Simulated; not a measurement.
# Ti3Al5: a test of stability by relaxation, part 3 of 3

Aim: for Ti3Al5, disturb the structure and relax it again and break the symmetry and see whether a relaxation comes back.

DFT PBEsol, scalar-relativistic, plane waves, PAW. Earlier steps stand in the parts before.

### 6 Breaking the symmetry

Atom 2 moved 0.30 Å. Displacements in the unstrained cell, with the mean shift removed:

```csv
atom,ux (Å),uy (Å),uz (Å)
Ti1,-0.012,-0.035,-0.003
Ti2,0.086,0.247,0.018
Ti3,-0.012,-0.035,-0.003
Al4,-0.012,-0.035,-0.003
Al5,-0.012,-0.035,-0.003
Al6,-0.012,-0.035,-0.003
Al7,-0.012,-0.035,-0.003
Al8,-0.012,-0.035,-0.003
```

### 7 The disturbed cell, one point

File input.yaml:

```yaml
crystal:
  lattice:
    - [3.8832951173, 0.0, 0.0]
    - [0.0, 3.8832951173, 0.0]
    - [0.0, 0.0, 8.296884963]
  atoms:
    - { symbol: Ti, position: [-0.0031673869, -0.0090977318, 0.4996854327] }
    - { symbol: Ti, position: [0.5221717083, 0.5636841226, 0.0022019708] }
    - { symbol: Ti, position: [0.4968326131, 0.4909022682, 0.4996854327] }
    - { symbol: Al, position: [-0.0031673869, 0.4909022682, 0.2520370492] }
    - { symbol: Al, position: [-0.0031673869, 0.4909022682, 0.7473338162] }
    - { symbol: Al, position: [0.4968326131, -0.0090977318, 0.2520370492] }
    - { symbol: Al, position: [0.4968326131, -0.0090977318, 0.7473338162] }
    - { symbol: Al, position: [-0.0031673869, -0.0090977318, -0.0003145673] }
basis:
  ecutwfc: 420
kpoints:
  mp_grid: { grid: [10, 10, 4] }
hamiltonian:
  xc: pbesol
scf:
  occupations: { method: gaussian, width: 0.15 }
output:
  forces: true
  stress: true
  eigenvalues: true
```

Run with:

```
> dft run input.yaml --threads 2 --pin off --max-ram 5120MiB --backend cpu --events-out ev --progress --plain --runs-dir out
```

Standard output, cut to the lines that bear on the results:

```text
Warning: RAYON_NUM_THREADS=2 ignored (pool sized by the plan → 2); use --threads N
[...]
Pseudopotentials: kind: paw
Pseudopotential: Ti, paw, valence charge 12, recommended cutoff 420 eV (normal), Ti.paw
Pseudopotential: Al, paw, valence charge 3, recommended cutoff 420 eV (normal), Al.paw
Functional definition: PBEsol
[...]
Crystal: 8 atoms, lattice volume = 125.117 Å³
[...]
  atom   5  Al     0.10952702     0.20330700     0.00363769
  atom   6  Al     0.06297925     0.41834941     0.20230407
  atom   7  Al     0.06552982     0.35112423    -0.09506343
  atom   8  Al     0.66176734     1.52580166    -0.00684792
[...]
--- Stress (GPa, compression-positive) ---
        1.781377       0.814668       0.031993
        0.814668       1.793049       0.118098
        0.031993       0.118098       0.911042
  P = ⅓ Tr σ = 1.4952 GPa (14.952 kbar)
--- Band table (eV; the first three rows and the last of 204) ---
[...]
```

Wall time 31 s (2 threads of Intel Xeon Platinum 8259CL at 2.50GHz (Skylake/Cascade Lake), shared host); peak memory 0.92 GiB.

### 8 Relaxation of the disturbed structure

input.yaml, as its differences from that of step 7:

```diff
@@ -26 +26,5 @@
   eigenvalues: true
+relax:
+  adjacent_minimum: "off"
+  f_tol: 0.01
+  max_steps: 80
```

Run with:

```
> dft run input.yaml --threads 2 --pin off --max-ram 5120MiB --backend cpu --events-out ev --progress --plain --runs-dir out
```

Standard output, cut to the lines that bear on the results:

```text
Warning: output.stress: scf.convergence.dr2_threshold = 1e-7 eV (the SCF's general default) is looser than the 8e-10 eV advised for a printed stress (1e-10 eV for each atom of the cell: 8). What an SCF threshold leaves in a stress goes as its square root, and in the free energy as the [...]
Warning: RAYON_NUM_THREADS=2 ignored (pool sized by the plan → 2); use --threads N
[...]
[... 3 set-up lines as earlier in the session ...]
[...]
    - { symbol: Ti, position: [0.5000783943889031, 0.5002261873659427, 0.00026260679651430734] }
    - { symbol: Ti, position: [0.5001578581803715, 0.4998141180545902, 0.49963093669343006] }
    - { symbol: Al, position: [-6.447447567007269e-5, 0.4999223101556963, 0.25240019112916856] }
    - { symbol: Al, position: [-8.536137685548718e-5, 0.49998650471353806, 0.7476493587573415] }
    - { symbol: Al, position: [0.499888551924352, -3.713327643863877e-5, 0.2524270761898003] }
    - { symbol: Al, position: [0.49991550321896, 3.210631583818894e-5, 0.7477430350971483] }
    - { symbol: Al, position: [1.9546885161965835e-5, 0.00018794888128871996, -5.428825186777545e-5] }
```

It took 2.1 min on 2 threads of Intel Xeon Platinum 8259CL at 2.50GHz (Skylake/Cascade Lake), shared host; peak memory 0.96 GiB.

Step by step:

| step | E - E(step 1) (eV/cell) | largest force component (eV/Å) |
| --- | --- | --- |
| 1 | 0.0000 | 2.9518 |
| 2 | -0.4342 | 0.6544 |
| 3 | -0.4639 | 0.0093 |
| 4 | -0.4639 | 0.0093 |

Step 1 is the start.

### 9 Outcome

The summary covers parts 1 to 3. Changes of volume or cell count from the first structure of part 1.

| quantity | value |
| --- | --- |
| cost of the disturbance (test of stability by relaxation, step 3) | 319.6 meV/atom |
| end of the relaxation, from the reference (test of stability by relaxation, step 3) | -0.0 meV/atom |
| final space group (test of stability by relaxation, step 3) | P4/mmm (tolerance 0.05 Å; reference P4/mmm) |
| volume change (test of stability by relaxation, step 3) | +0.01 % |
| cost of the disturbance (test of stability by relaxation, step 6) | 58.0 meV/atom |
| end of the relaxation, from the reference (test of stability by relaxation, step 6) | +0.0 meV/atom |
| final space group (test of stability by relaxation, step 6) | P4/mmm (tolerance 0.05 Å; reference P4/mmm) |

What this shows: Test of stability by relaxation, step 3: it comes back to the reference (within 1.5 meV/atom), so the structure resists this disturbance. Test of stability by relaxation, step 6: the relaxation returns to the undisturbed structure, within 1.5 meV/atom: a sign of a true local minimum against this disturbance.
